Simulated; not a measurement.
# Fe3F: a trial structure relaxed, part 3 of 3

Where does this trial cell of Fe3F go when cell and atoms are let free?

DFT PBE, scalar-relativistic, plane waves, PAW.

## 5. Changed: occupations.method fermi_dirac, occupations.width 0.15, preconditioner kerker_dos

input.yaml

```yaml
crystal:
  lattice:
    - [0.0, 2.8994171151, 2.8994171151]
    - [2.8994171151, 0.0, 2.8994171151]
    - [2.8994171151, 2.8994171151, 0.0]
  atoms:
    - { symbol: Fe, position: [0.25, 0.25, 0.25], spin: 3.08 }
    - { symbol: Fe, position: [0.75, 0.75, 0.75], spin: 3.08 }
    - { symbol: Fe, position: [0.5, 0.5, 0.5], spin: 3.08 }
    - { symbol: F, position: [0.0, 0.0, 0.0] }
basis:
  ecutwfc: 420
kpoints:
  mp_grid: { grid: [14, 14, 14] }
hamiltonian:
  xc: pbe
scf:
  occupations: { method: fermi_dirac, width: 0.15 }
  mixing: { preconditioner: kerker_dos }
output:
  forces: true
  eigenvalues: true
  stress: true
magnetization:
  spin_polarized: true
relax:
  adjacent_minimum: "off"
  f_tol: 0.01
  max_steps: 80
  cell: { stress_tol: 0.05 }
```

Run with:

```bash
dft run input.yaml --threads 1 --pin off --max-ram 2048MiB --backend cpu --events-out ev --progress --plain --runs-dir out
```

The log of the run:

```text
Warning: RAYON_NUM_THREADS=1 ignored (pool sized by the plan → 1); use --threads N
Engine: dft, aarch64-unknown-linux-gnu
Pseudopotentials: kind: paw
Pseudopotential: Fe, paw, valence charge 16, recommended cutoff 420 eV (normal), Fe.paw
Pseudopotential: F, paw, valence charge 7, recommended cutoff 420 eV (normal), F.paw
Functional definition: PBE
  parameter kappa = 0.804
  parameter beta = 0.06672455060314922
  exchange = pbe_x(kappa = kappa, mu = beta*pi^2/3)
  correlation = pbe_c(beta = beta)
Crystal: 4 atoms, lattice volume = 48.749 Å³
Basis set: ecut = 420 eV, 941 PW (Γ), exchange–correlation on 60×60×60 points (8 copies of the dense FFT grid, shifted against one another)
Bands: 39, of which v1, the nominal top of the filled ones, is band 28 counted from 1 (27 counted from 0)
Symmetry: 48 space group operations
Space group: Fm-3m (ITA 225), of the structure as read, at distance tolerance 3.7e-5 Å
Magnetic group: BNS 225.116 (UNI 1618), of the structure as read, at distance tolerance 3.7e-5 Å
k-points: 104 of 2744
Non-local potential: Fe, projectors of the file, l = 0: 3, l = 1: 2, l = 2: 3, l = 3: 1
Non-local potential: F, projectors of the file, l = 0: 2, l = 1: 2, l = 2: 1
PAW form: soft (Blöchl's): semilocal exchange-correlation on the pseudo side does not see the compensation charge
PAW one-centre angular grid: Fe, 590 points (default); XC on 64 Gauss nodes
PAW one-centre angular grid: F, 110 points (default); XC on 64 Gauss nodes
Initial density: superposition of atomic densities (chi_scale 0.1, normalization cell, long waves kept (reshape's long-wave potential 0.03 eV rms))
Starting moments: Σ|m| = 9.24 μB on 3 of 4 sites
Initial wavefunctions: pseudopotential atomic-orbital guess
Functional: x = pbe(κ = 0.804, μ = 0.2195149727645171), c = pbe(β = 0.06672455060314922)
spin=Collinear: DOS-adaptive Kerker preconditioning applied to the charge; magnetization (m = ρ↑ − ρ↓) channel mixes plain (no charge-response kernel on spin).
SCF iter   1: F=—  HF=-14261.014237 eV  |F-HF|=—  |Δ(HF+E_count)|=         —  Δρ=2.98e-1 (↑2.88e-1 ↓2.98e-1)  dr2=1.97e2  dr2_m=3.64e-1  M=7.218 μB ∫|m|=7.557 μB  β_m=0.30  ethr=3.10e-3  ⟨swp⟩=5.8  Hψ=28185  notcnv=0
Mixer restart at iter 1: flushing history
SCF iter   2: F=—  HF=-14247.503320 eV  |F-HF|=—  |Δ(HF+E_count)|=    1.35e1  Δρ=8.26e-2 (↑5.59e-2 ↓8.26e-2)  dr2=1.56e1  dr2_m=2.80e-1  M=8.530 μB ∫|m|=8.592 μB  β_m=0.34  ethr=3.10e-3  ⟨swp⟩=4.0  Hψ=21865  notcnv=0  defer=209
SCF iter   3: F=—  HF=-14247.034979 eV  |F-HF|=—  |Δ(HF+E_count)|=   4.68e-1  Δρ=4.00e-2 (↑3.93e-2 ↓4.00e-2)  dr2=3.94e0  dr2_m=9.85e-2  M=8.499 μB ∫|m|=8.572 μB  β_m=0.64  ethr=3.10e-3  ⟨swp⟩=2.9  Hψ=15860  notcnv=0  defer=226
SCF iter   4: F=—  HF=-14246.428328 eV  |F-HF|=—  |Δ(HF+E_count)|=   6.07e-1  Δρ=2.59e-2 (↑1.87e-2 ↓2.59e-2)  dr2=1.57e0  dr2_m=2.62e-2  M=8.405 μB ∫|m|=8.529 μB  β_m=0.64  ethr=3.10e-3  ⟨swp⟩=2.1  Hψ=15109  notcnv=0  defer=250
SCF iter   5: F=—  HF=-14246.014665 eV  |F-HF|=—  |Δ(HF+E_count)|=   4.14e-1  Δρ=1.30e-2 (↑1.24e-2 ↓1.30e-2)  dr2=2.95e-1  dr2_m=2.41e-3  M=8.389 μB ∫|m|=8.538 μB  β_m=0.82  ethr=2.86e-3  ⟨swp⟩=2.6  Hψ=13084  notcnv=0  defer=258
SCF iter   6: F=—  HF=-14246.118315 eV  |F-HF|=—  |Δ(HF+E_count)|=         —  Δρ=1.19e-2 (↑6.83e-3 ↓1.19e-2)  dr2=8.23e-2  dr2_m=1.64e-2  M=8.435 μB ∫|m|=8.583 μB  β_m=0.82  ethr=5.36e-4  ⟨swp⟩=2.0  Hψ=12803  notcnv=0  defer=253
Mixer restart at iter 6: flushing history
SCF iter   7: F=—  HF=-14246.119002 eV  |F-HF|=—  |Δ(HF+E_count)|=   6.87e-4  Δρ=6.87e-3 (↑5.46e-3 ↓6.87e-3)  dr2=3.68e-2  dr2_m=8.76e-3  M=8.462 μB ∫|m|=8.610 μB  β_m=0.91  ethr=1.50e-4  ⟨swp⟩=2.5  Hψ=14408  notcnv=0  defer=249
SCF iter   8: F=—  HF=-14246.116495 eV  |F-HF|=—  |Δ(HF+E_count)|=   2.51e-3  Δρ=3.10e-3 (↑3.10e-3 ↓2.51e-3)  dr2=1.15e-2  dr2_m=7.13e-4  M=8.452 μB ∫|m|=8.599 μB  β_m=0.94  ethr=6.69e-5  ⟨swp⟩=2.3  Hψ=14222  notcnv=0  defer=242
SCF iter   9: F=—  HF=-14246.113448 eV  |F-HF|=—  |Δ(HF+E_count)|=   3.05e-3  Δρ=2.22e-3 (↑1.80e-3 ↓2.22e-3)  dr2=6.30e-3  dr2_m=4.01e-4  M=8.467 μB ∫|m|=8.614 μB  β_m=0.97  ethr=2.10e-5  ⟨swp⟩=2.2  Hψ=13881  notcnv=0  defer=237
SCF iter  10: F=—  HF=-14246.114000 eV  |F-HF|=—  |Δ(HF+E_count)|=   5.53e-4  Δρ=1.32e-3 (↑6.95e-4 ↓1.32e-3)  dr2=2.11e-3  dr2_m=1.99e-4  M=8.465 μB ∫|m|=8.611 μB  β_m=0.99  ethr=1.15e-5  ⟨swp⟩=2.4  Hψ=11044  notcnv=0  defer=237
SCF iter  11: F=—  HF=-14246.113797 eV  |F-HF|=—  |Δ(HF+E_count)|=   2.03e-4  Δρ=5.59e-4 (↑5.59e-4 ↓5.44e-4)  dr2=6.94e-4  dr2_m=3.50e-6  M=8.466 μB ∫|m|=8.612 μB  β_m=0.96  ethr=3.84e-6  ⟨swp⟩=1.8  Hψ=9297  notcnv=0  defer=237
SCF iter  12: F=—  HF=-14246.113732 eV  |F-HF|=—  |Δ(HF+E_count)|=   6.42e-5  Δρ=9.36e-4 (↑5.31e-4 ↓9.36e-4)  dr2=7.03e-4  dr2_m=2.55e-5  M=8.464 μB ∫|m|=8.610 μB  β_m=0.80  ethr=1.26e-6  ⟨swp⟩=2.0  Hψ=11423  notcnv=0  defer=237
SCF iter  13: F=—  HF=-14246.113747 eV  |F-HF|=—  |Δ(HF+E_count)|=   1.50e-5  Δρ=3.58e-4 (↑1.21e-4 ↓3.58e-4)  dr2=7.58e-5  dr2_m=8.79e-6  M=8.465 μB ∫|m|=8.611 μB  β_m=0.90  ethr=1.26e-6  ⟨swp⟩=2.3  Hψ=10847  notcnv=0  defer=237
SCF iter  14: F=—  HF=-14246.113767 eV  |F-HF|=—  |Δ(HF+E_count)|=   1.99e-5  Δρ=1.28e-4 (↑1.28e-4 ↓8.25e-5)  dr2=1.19e-5  dr2_m=3.23e-7  M=8.465 μB ∫|m|=8.611 μB  β_m=0.95  ethr=1.38e-7  ⟨swp⟩=2.2  Hψ=10643  notcnv=0  defer=237
SCF iter  15: F=—  HF=-14246.113768 eV  |F-HF|=—  |Δ(HF+E_count)|=   1.02e-6  Δρ=5.64e-5 (↑5.17e-5 ↓5.64e-5)  dr2=3.14e-6  dr2_m=2.26e-7  M=8.465 μB ∫|m|=8.611 μB  β_m=0.98  ethr=2.17e-8  ⟨swp⟩=2.4  Hψ=12174  notcnv=0  defer=237
SCF iter  16: F=—  HF=-14246.113768 eV  |F-HF|=—  |Δ(HF+E_count)|=   2.80e-7  Δρ=6.12e-6 (↑5.04e-6 ↓6.12e-6)  dr2=4.57e-8  dr2_m=1.12e-9  M=8.465 μB ∫|m|=8.611 μB  β_m=0.99  ethr=5.72e-9  ⟨swp⟩=2.0  Hψ=10306  notcnv=0  defer=237
SCF iter  17: F=—  HF=-14246.113768 eV  |F-HF|=—  |Δ(HF+E_count)|=   1.62e-8  Δρ=9.78e-6 (↑6.35e-6 ↓9.78e-6)  dr2=1.01e-7  dr2_m=4.93e-9  M=8.465 μB ∫|m|=8.611 μB  β_m=0.97  ethr=8.32e-11  ⟨swp⟩=2.0  Hψ=13583  notcnv=0  defer=237
SCF iter  18: F=-14246.113768 eV  HF=-14246.113768 eV  |F-HF|=9.86e-9  |Δ(HF+E_count)|=   5.48e-9  Δρ=3.09e-6 (↑3.03e-6 ↓3.09e-6)  dr2=1.04e-8  dr2_m=4.28e-10  M=8.465 μB ∫|m|=8.611 μB  ethr=8.32e-11  ⟨swp⟩=6.6  Hψ=29323  notcnv=0
SCF 1 converged in 18 iterations: F = -14246.113768 eV  dr2 = 1.04e-8
relax step   1: F+E_penalty+E_count = -14246.11376812 eV  Δ(F+E_penalty+E_count) = +0.000e0 eV  max|allowed force component| = 4.163e-17 eV/Å  Δτ_max = 0.0000 Å  P = +0.235 GPa  Ω = 48.749 Å³  (18 SCF iters, dr2 threshold 1.00e-7 eV, accepted)
[... 17 lines left out ...]
relax step   2: F+E_penalty+E_count = -14246.11369639 eV  Δ(F+E_penalty+E_count) = +7.173e-5 eV  max|allowed force component| = 1.110e-16 eV/Å  Δτ_max = 0.0000 Å  P = +0.071 GPa  Ω = 48.815 Å³  energy of the carried Pulay correction = -1.351e-4 eV  (10 SCF iters, dr2 threshold 1.38e-7 eV, accepted)
[... 14 lines left out ...]
relax step   3: F+E_penalty+E_count = -14246.11364397 eV  Δ(F+E_penalty+E_count) = +5.242e-5 eV  max|allowed force component| = 1.365e-16 eV/Å  Δτ_max = 0.0000 Å  P = -0.000 GPa  Ω = 48.844 Å³  energy of the carried Pulay correction = -1.940e-4 eV  (10 SCF iters, dr2 threshold 1.27e-8 eV, accepted)
[... 17 lines left out ...]
relax step   4: F+E_penalty+E_count = -14246.11383861 eV  Δ(F+E_penalty+E_count) = -1.946e-4 eV  max|allowed force component| = 1.550e-16 eV/Å  Δτ_max = 0.0000 Å  P = +0.006 GPa  Ω = 48.844 Å³  stress off target by 6.35e-3 GPa  SCF on the basis re-selected at this cell (its energy is not comparable with the rows above)  (13 SCF iters)
basis re-selected at this cell: Δ(F+E_penalty+E_count) = -1.946e-4 eV, ΔP = +0.007 GPa vs the last step (what re-selecting the basis moved, of the pressure what is left beyond the Pulay correction that the steps carried, after the strain that the cell walked since its last selection, with what the two solves' SCF thresholds leave and, on support functions, any second-order correction that the steps lacked; it is no measure of the basis error at this ecutwfc). This SCF's stress stands 6.35e-3 GPa from its target on what of the cell is left free (relax.cell.stress_tol is 5.00e-2 GPa) and its largest allowed force component is 1.55e-16 eV/Å (relax.f_tol is 1.00e-2 eV/Å): within both
SCF converged after 13 iterations
Magnetization: 8.4710 μB (31.7355 up, 23.2645 down)
Absolute magnetization: 8.6181 μB (∫|ρ↑−ρ↓|, with the PAW one-centre terms)
Spin contamination: 0.1523 ħ² per cell (⟨S²⟩ above its minimum at these occupations)
Per-site moments (μB) at R_I (Å): [(2.909856491932112, 1.0364493598937212), (2.909856491932111, 1.036449359893721), (2.506700240011013, 1.0364493598937212), (0.08974322213021223, 1.036449359893721)]
Free energy (F): -14246.113839 eV
Harris-Foulkes:  -14246.113839 eV  (|F-HF|=2.18e-11)
Internal energy: -14245.801059 eV  (E = F + TS)
E sigma→0 (E₀):  -14245.957449 eV
Entropy (-TS):   -0.312780 eV (-78.195 meV/atom)
Fermi energy:    13.819329 eV
--- Per-component energies (eV) ---
  E_band       = -835.446593
  E_kinetic    = 1248.455215
  E_local      = -7492.718956  (includes V_loc(G=0)·N_el)
  E_nonlocal   = 747.689094
  E_hartree    = 3095.461028
  E_xc         = -426.646779
  E_vxc        = -548.484550  (∫ρ·V_xc dr)
  E_paw        = -4310.395911  (= ΣΔE_a)
  E_vpaw       = -981.313984  (= ΣTr[D̂ρ^β])
  E_aug_tail   = 0.004545  (compensation charges beyond the density's cutoff)
  E_ewald      = -7107.649294
  E_smearing   = -0.312780  (= −TS)
  E_closure    = 0.000000  (closes the sum)
  Σ components = -14246.113839   (vs F -14246.113839, Δ=0.00e0)
--- Forces (eV/Å), atoms counted from 1 ---
  atom   1  Fe    -0.00000000    -0.00000000    -0.00000000
  atom   2  Fe     0.00000000     0.00000000     0.00000000
  atom   3  Fe     0.00000000     0.00000000    -0.00000000
  atom   4  F      0.00000000    -0.00000000    -0.00000000
  max |Σ_I F_I| component: 4.63e-17 eV/Å
--- Stress (GPa, compression-positive) ---
        0.006354       0.000000       0.000000
        0.000000       0.006354      -0.000000
        0.000000      -0.000000       0.006354
  P = ⅓ Tr σ = 0.0064 GPa (0.064 kbar)
--- Band table (eV; the first three rows and the last of 208) ---
  k-point 0 ↑: bands = ["-74.6768", "-74.6641", "-73.9096", "-40.7422", "-40.7422", "-40.7422", "-40.7134", "-40.7134", "-40.7134", "-39.9751", "-39.9751", "-39.9751", "-10.0348", "7.7235", "7.7235", "7.7235", "7.8197", "9.9052", "9.9052", "11.1373", "11.1373", "11.1373", "11.6444", "11.6444", "11.6444", "12.5891", "12.5891", "12.6396", "12.6396", "12.6396", "12.7525", "12.7525", "20.7806", "20.7806", "20.7806", "22.5469", "22.5469", "22.5469", "23.7540"]
[... 3 lines left out ...]
--- Relaxed structure (3 steps of the walk, 3 accepted, 1 SCFs on fresh bases) ---
  F+E_penalty+E_count = -14246.11383861 eV   max|allowed force component| = 1.550e-16 eV/Å   (the final SCF, on the basis selected at the relaxed cell)
  cell:  # Å, volume = 48.8439 Å³
    - [-1.9107645123358472e-35, 2.9013057790839043, 2.9013057790839043]
    - [2.9013057790839043, 1.528611609868677e-34, 2.9013057790839043]
    - [2.9013057790839043, 2.9013057790839043, 3.407530046998926e-34]
  atoms:
    - { symbol: Fe, position: [0.25, 0.25, 0.25] }
    - { symbol: Fe, position: [0.7500000000000001, 0.7500000000000001, 0.7500000000000001] }
    - { symbol: Fe, position: [0.5, 0.5, 0.5] }
    - { symbol: F, position: [-1.2775597536053067e-34, 1.2075294511439675e-34, 9.439225272128827e-35] }
```

It took 1.9 min on 1 thread of Arm Neoverse V2, shared host; peak memory 0.55 GiB.

```tsv
run	ending	energy change	pressure (GPa)	gap (eV)	abs. moment (μB)	force (eV/Å)	cycles	time
step 4	converged	0	0.0	0.00	8.72	0.00	-	73 s
variant	converged	+1.0 meV/atom (σ→0)	0.0	0.00	8.62	0.00	51	1.9 min
```

Changing the smearing and mixing moves the energy by +1.0 meV/atom (σ→0 values), and the absolute moment goes from 8.72 to 8.62 μB. Cost: 1.9 min against 73 s.

## 6. What came out

This closing draws on all 3 parts. Changes of volume or cell count from the first structure of part 1.

| quantity | value |
| --- | --- |
| symmetry at the end (tolerance 0.05 Å) | space group Fm-3m (No. 225) |
| conventional cell | a = 5.801 Å, b = 5.801 Å, c = 5.801 Å, α = 90.00°, β = 90.00°, γ = 90.00° |
| volume | 12.20 Å³/atom |
| energy over the elements (uncorrected; H, N, O, F and Cl as molecules) | +0.27 eV/atom |
| gap on the mesh | none (metal) |
| total moment | 8.57 μB/cell |

What this shows: The space group Fm-3m (No. 225) is kept, and the volume per atom grows by 12.7 % from the first guess. The formation energy is positive, so the separate elements lie lower. No finished test with a distortion of lower symmetry is shown, so the end may be a saddle point. Other magnetic orders were not searched.
